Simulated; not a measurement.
**C4H11NSi: a spread of methods and bases**

Aim: run C4H11NSi under a spread of inputs, and see what each costs and gives.

The runs use an electronic-structure code, Gaussian basis; the settings change from run to run.

## (1) The geometry

The structure was relaxed beforehand with PBE0-D4 in a triple-zeta def2 set.

SMILES `C=C[SiH](N)CC`, 17 atoms, charge 0, spin multiplicity 1.

Atoms are counted from 1 here; the program's logs count them from 0.

Bond lengths: C1–C2 1.330 Å, C1–H7 1.087 Å, C1–H8 1.087 Å, C2–Si3 1.869 Å, C2–H9 1.091 Å, Si3–N4 1.720 Å, Si3–C5 1.874 Å, Si3–H10 1.492 Å, N4–H11 1.007 Å, N4–H12 1.006 Å, C5–C6 1.526 Å, C5–H13 1.095 Å, C5–H14 1.097 Å, C6–H15 1.093 Å, C6–H16 1.093 Å, C6–H17 1.094 Å. Angles: C2–C1–H7 121.2°, C2–C1–H8 122.7°, H7–C1–H8 116.2°, C1–C2–Si3 123.2°, C1–C2–H9 117.6°, Si3–C2–H9 119.3°, C2–Si3–N4 113.9°, C2–Si3–C5 109.6°, C2–Si3–H10 107.6°, N4–Si3–C5 108.9°, N4–Si3–H10 106.9°, C5–Si3–H10 110.0°, Si3–N4–H11 121.0°, Si3–N4–H12 120.8°, H11–N4–H12 111.2°, Si3–C5–C6 114.1°, Si3–C5–H13 107.5°, Si3–C5–H14 108.1° and more.

## (2) B2GP-PLYP/6-31G

This run has charge +1, multiplicity 2.

Contents of in.yaml:

```yaml
crystal:
  periodic: [false, false, false]
  atoms:
    - {symbol: C, position_ang: [-0.140271, -2.521668, 0.662878]}
    - {symbol: C, position_ang: [0.044138, -1.240876, 0.972137]}
    - {symbol: Si, position_ang: [0.787288, -0.000105, -0.211799]}
    - {symbol: N, position_ang: [1.273223, -0.678324, -1.715821]}
    - {symbol: C, position_ang: [-0.444653, 1.374151, -0.534983]}
    - {symbol: C, position_ang: [-0.979833, 2.042204, 0.728432]}
    - {symbol: H, position_ang: [0.147420, -2.912865, -0.310057]}
    - {symbol: H, position_ang: [-0.578315, -3.235413, 1.355717]}
    - {symbol: H, position_ang: [-0.259360, -0.912666, 1.966854]}
    - {symbol: H, position_ang: [2.013948, 0.556164, 0.430623]}
    - {symbol: H, position_ang: [0.592153, -0.965339, -2.399393]}
    - {symbol: H, position_ang: [2.113776, -1.227165, -1.786504]}
    - {symbol: H, position_ang: [0.044631, 2.110334, -1.181575]}
    - {symbol: H, position_ang: [-1.273512, 0.957900, -1.120287]}
    - {symbol: H, position_ang: [-1.525947, 1.333446, 1.355937]}
    - {symbol: H, position_ang: [-1.663485, 2.861875, 0.493049]}
    - {symbol: H, position_ang: [-0.170203, 2.457944, 1.334890]}
basis:
  gaussian: {orbitals: 6-31G}
total_charge: 1
magnetization: {spin_polarized: true, initial_magnetization: 1}
hamiltonian: {xc: {name: B2GP-PLYP}}
output: {forces: true}
```

Command:

```
dft run in.yaml --threads 2 --pin off --events-out ev --progress --plain --max-ram 20480MiB --backend cpu
```

Output:

```text
Functional definition: B2GP-PLYP
  name "B2GP-PLYP"
  cite "Karton, Tarnopolsky, Lamère, Schatz & Martin, J. Phys. Chem. A 112, 12868 (2008) doi:10.1021/jp801805p"
  cite "Becke, Phys. Rev. A 38, 3098 (1988) doi:10.1103/PhysRevA.38.3098"
  cite "Lee, Yang & Parr, Phys. Rev. B 37, 785 (1988) doi:10.1103/PhysRevB.37.785"
  parameter a = 0.65
  parameter c = 0.36
  exchange = (1 - a)*b88_x + a*exact_x
  correlation = (1 - c)*lyp_c + c*(mp2_os + mp2_ss)
1132 factors; integrals over basis functions are off by at most 2.5e-4 eV
mean field evaluation 1: about -13651.5860 eV, gradient 4.3e1 eV
mean field evaluation 2: about -13651.5739 eV, gradient 4.3e1 eV
mean field evaluation 4: about -13659.7895 eV, gradient 1.0e1 eV
mean field evaluation 8: about -13660.4221 eV, gradient 6.8e-1 eV
mean field evaluation 16: about -13660.8545 eV, gradient 9.6e-4 eV
mean field evaluation 32: about -13660.8047 eV, gradient 7.5e-1 eV
mean field -13660.85452190 eV, -502.0271440199 hartree, gradient 2.4e-6 eV, S^2 0.764585; 5 other end points of the search recorded, 0 dependent functions left out
10 core orbitals not correlated: weight in the atoms' cores, before any rotation towards them, 1.000 or more for the frozen orbitals, at most 0.000 for the correlated occupied ones
reference -13660.85463589 eV, -502.0271482089 hartree; 18, 17 occupied and 52, 53 virtual orbitals, 1132 factors
second order -16.12475687 eV of doubles, -0.00000000 eV of singles
the calculation of the forces begins
Total energy: -13666.65954836 eV, -502.2404748076 hartree
Atom 0 at    -0.140271    -2.521668     0.662878 Å, force     0.005716    -0.891915    -0.547489 eV/Å
Atom 1 at     0.044138    -1.240876     0.972137 Å, force    -0.563255    -1.138205     0.593234 eV/Å
Atom 2 at     0.787288    -0.000105    -0.211799 Å, force     0.244708     2.990100     3.138575 eV/Å
Atom 3 at     1.273223    -0.678324    -1.715821 Å, force     0.039018    -2.179987    -1.056283 eV/Å
Atom 4 at    -0.444653     1.374151    -0.534983 Å, force    -0.744688     0.534555    -1.087495 eV/Å
Atom 5 at    -0.979833     2.042204     0.728432 Å, force     0.101846    -0.073503     0.658291 eV/Å
Atom 6 at     0.147420    -2.912865    -0.310057 Å, force    -0.143698    -0.265304     0.188215 eV/Å
Atom 7 at    -0.578315    -3.235413     1.355717 Å, force     0.042084     0.090051    -0.011536 eV/Å
Atom 8 at    -0.259360    -0.912666     1.966854 Å, force     0.232292     0.669509    -0.229888 eV/Å
Atom 9 at     2.013948     0.556164     0.430623 Å, force     0.238328    -0.215569    -0.205310 eV/Å
Atom 10 at     0.592153    -0.965339    -2.399393 Å, force    -0.349822     0.212465    -0.840071 eV/Å
Atom 11 at     2.113776    -1.227165    -1.786504 Å, force     0.967304     0.142623    -0.457172 eV/Å
Atom 12 at     0.044631     2.110334    -1.181575 Å, force     0.020505     0.051801     0.020231 eV/Å
Atom 13 at    -1.273512     0.957900    -1.120287 Å, force    -0.074675     0.020471    -0.010460 eV/Å
Atom 14 at    -1.525947     1.333446     1.355937 Å, force    -0.073378     0.011435    -0.000580 eV/Å
Atom 15 at    -1.663485     2.861875     0.493049 Å, force     0.056494    -0.044986    -0.165049 eV/Å
Atom 16 at    -0.170203     2.457944     1.334890 Å, force     0.001220     0.086459     0.012787 eV/Å
Dipole moment:     0.383728    -0.603574    -0.754359 e Å
```

Run time: 19 s. Hardware: 2 threads of AMD EPYC 7R13, shared host.

Largest force 4.342 eV/Å, ⟨S²⟩ 0.765.

## (3) wPBEh/def2-SVPD

Options: atoms shaken by 0.15 Å.

Contents of in.yaml:

```yaml
crystal:
  periodic: [false, false, false]
  atoms:
    - {symbol: C, position_ang: [-0.120922, -2.502006, 0.451733]}
    - {symbol: C, position_ang: [0.046464, -1.133058, 0.858547]}
    - {symbol: Si, position_ang: [1.030593, -0.097817, -0.130521]}
    - {symbol: N, position_ang: [1.097681, -0.849671, -1.447095]}
    - {symbol: C, position_ang: [-0.489586, 1.005224, -0.656059]}
    - {symbol: C, position_ang: [-1.052900, 2.116453, 0.842868]}
    - {symbol: H, position_ang: [0.209153, -2.936787, -0.286331]}
    - {symbol: H, position_ang: [-0.646937, -3.435251, 1.294463]}
    - {symbol: H, position_ang: [-0.318113, -0.623728, 1.952077]}
    - {symbol: H, position_ang: [1.828801, 0.783049, 0.455355]}
    - {symbol: H, position_ang: [0.409121, -1.270242, -2.463443]}
    - {symbol: H, position_ang: [2.053797, -1.229470, -1.838641]}
    - {symbol: H, position_ang: [0.033102, 2.089123, -1.468756]}
    - {symbol: H, position_ang: [-1.163285, 0.803987, -0.906198]}
    - {symbol: H, position_ang: [-1.739270, 1.270734, 1.524467]}
    - {symbol: H, position_ang: [-1.656974, 2.983882, 0.346930]}
    - {symbol: H, position_ang: [0.023447, 2.489101, 1.480997]}
basis:
  gaussian: {orbitals: def2-SVPD}
hamiltonian: {xc: {name: wPBEh}}
output: {forces: true}
```

The command is unchanged.

Output:

```text
Functional definition: wPBEh
  name "wPBEh"
  cite "Heyd, Scuseria & Ernzerhof, J. Chem. Phys. 118, 8207 (2003) doi:10.1063/1.1564060"
  cite "Krukau, Vydrov, Izmaylov & Scuseria, J. Chem. Phys. 125, 224106 (2006) doi:10.1063/1.2404663"
  cite "Heyd & Scuseria, J. Chem. Phys. 120, 7274 (2004) doi:10.1063/1.1668634"
  cite "Ernzerhof & Perdew, J. Chem. Phys. 109, 3313 (1998) doi:10.1063/1.476928"
  cite "Perdew, Burke & Ernzerhof, Phys. Rev. Lett. 77, 3865 (1996) doi:10.1103/PhysRevLett.77.3865"
  parent pbe
  parameter a = 0.25
  parameter omega = 0.11/bohr
  exchange = wpbe_x - a*pbe_x_sr(omega) + a*exact_x_sr(omega)
  correlation = pbe_c
1800 factors; their error is unknown
257 factors; integrals over basis functions are off by at most 2.7e-7 eV
mean field evaluation 1: about -13647.9138 eV, gradient 8.3e1 eV
mean field evaluation 2: about -13597.5239 eV, gradient 1.5e2 eV
mean field evaluation 4: about -13664.2157 eV, gradient 2.0e1 eV
mean field evaluation 8: about -13665.2305 eV, gradient 3.8e-1 eV
mean field evaluation 16: about -13665.2607 eV, gradient 1.5e-3 eV
mean field -13665.26065211 eV, -502.1890663188 hartree, gradient 2.1e-5 eV, S^2 0.000000; 0 other end points of the search recorded, 0 dependent functions left out
the calculation of the forces begins
reference -13665.26071341 eV, -502.1890685713 hartree; 28, 28 occupied and 184, 184 virtual orbitals, 1800 factors
Total energy: -13665.26071341 eV, -502.1890685713 hartree
Atom 0 at    -0.120922    -2.502006     0.451733 Å, force    -5.133781     5.411588    13.558053 eV/Å
Atom 1 at     0.046464    -1.133058     0.858547 Å, force    -1.729074    -4.961835     4.407533 eV/Å
Atom 2 at     1.030593    -0.097817    -0.130521 Å, force    -6.615002     4.352762     2.909804 eV/Å
Atom 3 at     1.097681    -0.849671    -1.447095 Å, force     3.487515    -8.300362   -15.245981 eV/Å
Atom 4 at    -0.489586     1.005224    -0.656059 Å, force    34.473517    16.970823    14.024994 eV/Å
Atom 5 at    -1.052900     2.116453     0.842868 Å, force     1.501925    -2.616773    -0.225911 eV/Å
Atom 6 at     0.209153    -2.936787    -0.286331 Å, force     3.879915    -4.190559    -8.562447 eV/Å
Atom 7 at    -0.646937    -3.435251     1.294463 Å, force     1.260071     3.253930    -2.648893 eV/Å
Atom 8 at    -0.318113    -0.623728     1.952077 Å, force     0.606943    -2.118669    -2.883892 eV/Å
Atom 9 at     1.828801     0.783049     0.455355 Å, force     3.304806     2.314268     1.573804 eV/Å
Atom 10 at     0.409121    -1.270242    -2.463443 Å, force     2.405838     2.474085     4.957002 eV/Å
Atom 11 at     2.053797    -1.229470    -1.838641 Å, force    -2.214477     0.896838     1.218972 eV/Å
Atom 12 at     0.033102     2.089123    -1.468756 Å, force    -1.704361    -3.449497     2.165514 eV/Å
Atom 13 at    -1.163285     0.803987    -0.906198 Å, force   -32.919394   -10.456099   -12.805620 eV/Å
Atom 14 at    -1.739270     1.270734     1.524467 Å, force     1.921513     2.928997    -1.810810 eV/Å
Atom 15 at    -1.656974     2.983882     0.346930 Å, force     1.024817    -1.485070     1.294411 eV/Å
Atom 16 at     0.023447     2.489101     1.480997 Å, force    -3.550772    -1.024429    -1.926533 eV/Å
Dipole moment:     0.374355    -0.310965    -0.352300 e Å
```

It took 14 s on 2 threads of AMD EPYC 7R13, shared host; peak memory 0.76 GiB.

Largest force 40.904 eV/Å, dipole 2.89 D.

## (4) B3LYP/def2-TZVP

This run has D3(BJ) dispersion.

Contents of in.yaml:

```yaml
crystal:
  periodic: [false, false, false]
  atoms:
    - {symbol: C, position_ang: [-0.140271, -2.521668, 0.662878]}
    - {symbol: C, position_ang: [0.044138, -1.240876, 0.972137]}
    - {symbol: Si, position_ang: [0.787288, -0.000105, -0.211799]}
    - {symbol: N, position_ang: [1.273223, -0.678324, -1.715821]}
    - {symbol: C, position_ang: [-0.444653, 1.374151, -0.534983]}
    - {symbol: C, position_ang: [-0.979833, 2.042204, 0.728432]}
    - {symbol: H, position_ang: [0.147420, -2.912865, -0.310057]}
    - {symbol: H, position_ang: [-0.578315, -3.235413, 1.355717]}
    - {symbol: H, position_ang: [-0.259360, -0.912666, 1.966854]}
    - {symbol: H, position_ang: [2.013948, 0.556164, 0.430623]}
    - {symbol: H, position_ang: [0.592153, -0.965339, -2.399393]}
    - {symbol: H, position_ang: [2.113776, -1.227165, -1.786504]}
    - {symbol: H, position_ang: [0.044631, 2.110334, -1.181575]}
    - {symbol: H, position_ang: [-1.273512, 0.957900, -1.120287]}
    - {symbol: H, position_ang: [-1.525947, 1.333446, 1.355937]}
    - {symbol: H, position_ang: [-1.663485, 2.861875, 0.493049]}
    - {symbol: H, position_ang: [-0.170203, 2.457944, 1.334890]}
basis:
  gaussian: {orbitals: def2-TZVP}
hamiltonian: {xc: {name: B3LYP}, dispersion: d3bj}
```

Launched as before.

Output:

```text
Functional definition: B3LYP
  name "B3LYP"
  cite "Stephens, Devlin, Chabalowski & Frisch, J. Phys. Chem. 98, 11623 (1994) doi:10.1021/j100096a001"
  cite "Becke, Phys. Rev. A 38, 3098 (1988) doi:10.1103/PhysRevA.38.3098"
  cite "Lee, Yang & Parr, Phys. Rev. B 37, 785 (1988) doi:10.1103/PhysRevB.37.785"
  cite "Vosko, Wilk & Nusair, Can. J. Phys. 58, 1200 (1980) doi:10.1139/p80-159"
  parameter a0 = 0.2
  parameter ax = 0.72
  parameter ac = 0.81
  exchange = (1 - a0 - ax)*slater_x + ax*b88_x + a0*exact_x
  correlation = (1 - ac)*vwn_rpa_c + ac*lyp_c
1620 factors; their error is unknown
mean field evaluation 1: about -13679.0229 eV, gradient 9.7e1 eV
mean field evaluation 2: about -13661.8225 eV, gradient 1.2e2 eV
mean field evaluation 4: about -13698.9337 eV, gradient 8.0e0 eV
mean field evaluation 8: about -13699.0686 eV, gradient 1.9e-1 eV
mean field evaluation 16: about -13699.0704 eV, gradient 2.1e-4 eV
mean field -13699.07038715 eV, -503.4315511645 hartree, gradient 8.7e-5 eV, S^2 0.000000; 0 other end points of the search recorded, 0 dependent functions left out
reference -13699.07071989 eV, -503.4315633923 hartree; 28, 28 occupied and 230, 230 virtual orbitals, 1620 factors
Total energy: -13699.76173340 eV, -503.4569576704 hartree
```

Wall time 7.5 s (2 threads of AMD EPYC 7R13, shared host).

## (5) r2SCAN50/def2-TZVPP

Set apart from the defaults: a grid of angular degree 23.

in.yaml: that of step 4 with these lines changed.

```diff
@@ -21,3 +21,4 @@
 basis:
-  gaussian: {orbitals: def2-TZVP}
-hamiltonian: {xc: {name: B3LYP}, dispersion: d3bj}
+  gaussian: {orbitals: def2-TZVPP, final_grid: {core_spheres: 8, valence_spheres: 7, degree: 23}}
+hamiltonian: {xc: {name: r2SCAN50}}
+output: {forces: true}
```

Command:

```
dft run in.yaml --threads 2 --pin off --events-out ev --progress --plain --max-ram 20480MiB --backend cuda --devices 0, --max-vram 18GiB
```

Output:

```text
Functional definition: r2SCAN50
  name "r2SCAN50"
  cite "Bursch, Neugebauer, Ehlert & Grimme, J. Chem. Phys. 156, 134105 (2022) doi:10.1063/5.0086040"
  cite "Furness, Kaplan, Ning, Perdew & Sun, J. Phys. Chem. Lett. 11, 8208 (2020) doi:10.1021/acs.jpclett.0c02405"
  cite "Furness, Kaplan, Ning, Perdew & Sun, J. Phys. Chem. Lett. 11, 9248 (2020) doi:10.1021/acs.jpclett.0c03077"
  parent r2scan
  parameter a = 0.5
  parameter k0 = 0.174
  parameter k1 = 0.065
  parameter a1 = 4.9479
  exchange = (1 - a)*r2scan_x(k0 = k0, k1 = k1, a1 = a1) + a*exact_x
  correlation = r2scan_c
2012 factors; their error is unknown
mean field evaluation 1: about -13682.8694 eV, gradient 6.8e1 eV
mean field evaluation 2: about -13685.5317 eV, gradient 5.7e1 eV
mean field evaluation 4: about -13692.7719 eV, gradient 2.2e0 eV
mean field evaluation 8: about -13692.7810 eV, gradient 9.2e-2 eV
mean field evaluation 16: about -13692.8484 eV, gradient 1.5e-4 eV
mean field -13692.84844367 eV, -503.2028989588 hartree, gradient 1.5e-5 eV, S^2 0.000000; 0 other end points of the search recorded, 0 dependent functions left out
the calculation of the forces begins
reference -13692.84845178 eV, -503.2028992569 hartree; 28, 28 occupied and 323, 323 virtual orbitals, 2012 factors
Total energy: -13692.84845178 eV, -503.2028992569 hartree
Atom 0 at    -0.140271    -2.521668     0.662878 Å, force     0.046286     0.259720     0.054072 eV/Å
Atom 1 at     0.044138    -1.240876     0.972137 Å, force    -0.100424    -0.366265     0.012944 eV/Å
Atom 2 at     0.787288    -0.000105    -0.211799 Å, force     0.059237    -0.008610    -0.162094 eV/Å
Atom 3 at     1.273223    -0.678324    -1.715821 Å, force    -0.051781    -0.227198     0.014597 eV/Å
Atom 4 at    -0.444653     1.374151    -0.534983 Å, force    -0.006591    -0.001960    -0.113020 eV/Å
Atom 5 at    -0.979833     2.042204     0.728432 Å, force    -0.044170     0.059969     0.093614 eV/Å
Atom 6 at     0.147420    -2.912865    -0.310057 Å, force    -0.091217     0.139854     0.313359 eV/Å
Atom 7 at    -0.578315    -3.235413     1.355717 Å, force     0.142110     0.245530    -0.213767 eV/Å
Atom 8 at    -0.259360    -0.912666     1.966854 Å, force     0.090371    -0.125983    -0.309923 eV/Å
Atom 9 at     2.013948     0.556164     0.430623 Å, force    -0.195603    -0.087572    -0.095710 eV/Å
Atom 10 at     0.592153    -0.965339    -2.399393 Å, force     0.331800     0.124933     0.320133 eV/Å
Atom 11 at     2.113776    -1.227165    -1.786504 Å, force    -0.409261     0.251444     0.028748 eV/Å
Atom 12 at     0.044631     2.110334    -1.181575 Å, force    -0.153179    -0.210951     0.201274 eV/Å
Atom 13 at    -1.273512     0.957900    -1.120287 Å, force     0.239922     0.128053     0.177184 eV/Å
Atom 14 at    -1.525947     1.333446     1.355937 Å, force     0.166661     0.206903    -0.198516 eV/Å
Atom 15 at    -1.663485     2.861875     0.493049 Å, force     0.214974    -0.257760     0.068496 eV/Å
Atom 16 at    -0.170203     2.457944     1.334890 Å, force    -0.239135    -0.130108    -0.191392 eV/Å
Dipole moment:    -0.105996    -0.166364    -0.124571 e Å
```

Wall time 3.2 s (1 × H100 (card shared with other runs) with 2 threads of AMD EPYC 7R13, shared host); peak host memory 0.91 GiB.

Largest force 0.481 eV/Å, dipole 1.12 D.

## (6) B3LYP/def2-mTZVPP

This run has charge +1, multiplicity 2.

in.yaml: that of step 5 with these lines changed.

```diff
@@ -21,4 +21,6 @@
 basis:
-  gaussian: {orbitals: def2-TZVPP, final_grid: {core_spheres: 8, valence_spheres: 7, degree: 23}}
-hamiltonian: {xc: {name: r2SCAN50}}
+  gaussian: {orbitals: def2-mTZVPP}
+total_charge: 1
+magnetization: {spin_polarized: true, initial_magnetization: 1}
+hamiltonian: {xc: {name: B3LYP}}
 output: {forces: true}
```

Command:

```
dft run in.yaml --threads 2 --pin off --events-out ev --progress --plain --max-ram 20480MiB --backend cpu
```

Output:

```text
Functional definition: B3LYP
  name "B3LYP"
  cite "Stephens, Devlin, Chabalowski & Frisch, J. Phys. Chem. 98, 11623 (1994) doi:10.1021/j100096a001"
  cite "Becke, Phys. Rev. A 38, 3098 (1988) doi:10.1103/PhysRevA.38.3098"
  cite "Lee, Yang & Parr, Phys. Rev. B 37, 785 (1988) doi:10.1103/PhysRevB.37.785"
  cite "Vosko, Wilk & Nusair, Can. J. Phys. 58, 1200 (1980) doi:10.1139/p80-159"
  parameter a0 = 0.2
  parameter ax = 0.72
  parameter ac = 0.81
  exchange = (1 - a0 - ax)*slater_x + ax*b88_x + a0*exact_x
  correlation = (1 - ac)*vwn_rpa_c + ac*lyp_c
1699 factors; integrals over basis functions are off by at most 1.2e-3 eV
mean field evaluation 1: about -13662.5535 eV, gradient 7.8e1 eV
mean field evaluation 2: about -13634.9077 eV, gradient 1.0e2 eV
mean field evaluation 4: about -13685.3112 eV, gradient 2.7e1 eV
mean field evaluation 8: about -13689.5410 eV, gradient 1.6e0 eV
mean field evaluation 16: about -13689.5521 eV, gradient 1.4e-1 eV
mean field evaluation 32: about -13689.5523 eV, gradient 5.7e-5 eV
mean field -13689.55227208 eV, -503.0817668873 hartree, gradient 4.6e-6 eV, S^2 0.756686; 3 other end points of the search recorded, 0 dependent functions left out
the calculation of the forces begins
reference -13689.55256766 eV, -503.0817777497 hartree; 28, 27 occupied and 154, 155 virtual orbitals, 1699 factors
Total energy: -13689.55256766 eV, -503.0817777497 hartree
Atom 0 at    -0.140271    -2.521668     0.662878 Å, force    -0.058387    -0.558960    -0.552133 eV/Å
Atom 1 at     0.044138    -1.240876     0.972137 Å, force    -0.343020    -0.392772     0.227079 eV/Å
Atom 2 at     0.787288    -0.000105    -0.211799 Å, force     1.713463     0.839697     1.344266 eV/Å
Atom 3 at     1.273223    -0.678324    -1.715821 Å, force    -0.534513    -0.631599     0.140474 eV/Å
Atom 4 at    -0.444653     1.374151    -0.534983 Å, force    -1.451522     1.004487    -0.447438 eV/Å
Atom 5 at    -0.979833     2.042204     0.728432 Å, force     0.437840    -0.519853     0.488872 eV/Å
Atom 6 at     0.147420    -2.912865    -0.310057 Å, force    -0.288099    -0.116166     0.082435 eV/Å
Atom 7 at    -0.578315    -3.235413     1.355717 Å, force     0.302960    -0.015297     0.175914 eV/Å
Atom 8 at    -0.259360    -0.912666     1.966854 Å, force    -0.201279     0.533555    -0.220770 eV/Å
Atom 9 at     2.013948     0.556164     0.430623 Å, force    -0.223677    -0.162877    -0.221784 eV/Å
Atom 10 at     0.592153    -0.965339    -2.399393 Å, force    -0.213429    -0.057610    -0.464032 eV/Å
Atom 11 at     2.113776    -1.227165    -1.786504 Å, force     0.630186     0.116407    -0.317796 eV/Å
Atom 12 at     0.044631     2.110334    -1.181575 Å, force     0.318655    -0.148951     0.029170 eV/Å
Atom 13 at    -1.273512     0.957900    -1.120287 Å, force     0.056441    -0.159426     0.020063 eV/Å
Atom 14 at    -1.525947     1.333446     1.355937 Å, force    -0.093482     0.090525    -0.032537 eV/Å
Atom 15 at    -1.663485     2.861875     0.493049 Å, force    -0.001590     0.058178    -0.234085 eV/Å
Atom 16 at    -0.170203     2.457944     1.334890 Å, force    -0.050545     0.120662    -0.017699 eV/Å
Dipole moment:     0.052917    -0.430173    -0.387598 e Å
```

Wall time 27 s (2 threads of AMD EPYC 7R13, shared host); peak memory 0.64 GiB.

Largest force 2.334 eV/Å, ⟨S²⟩ 0.757.

(Continued in part 2 of 2.)
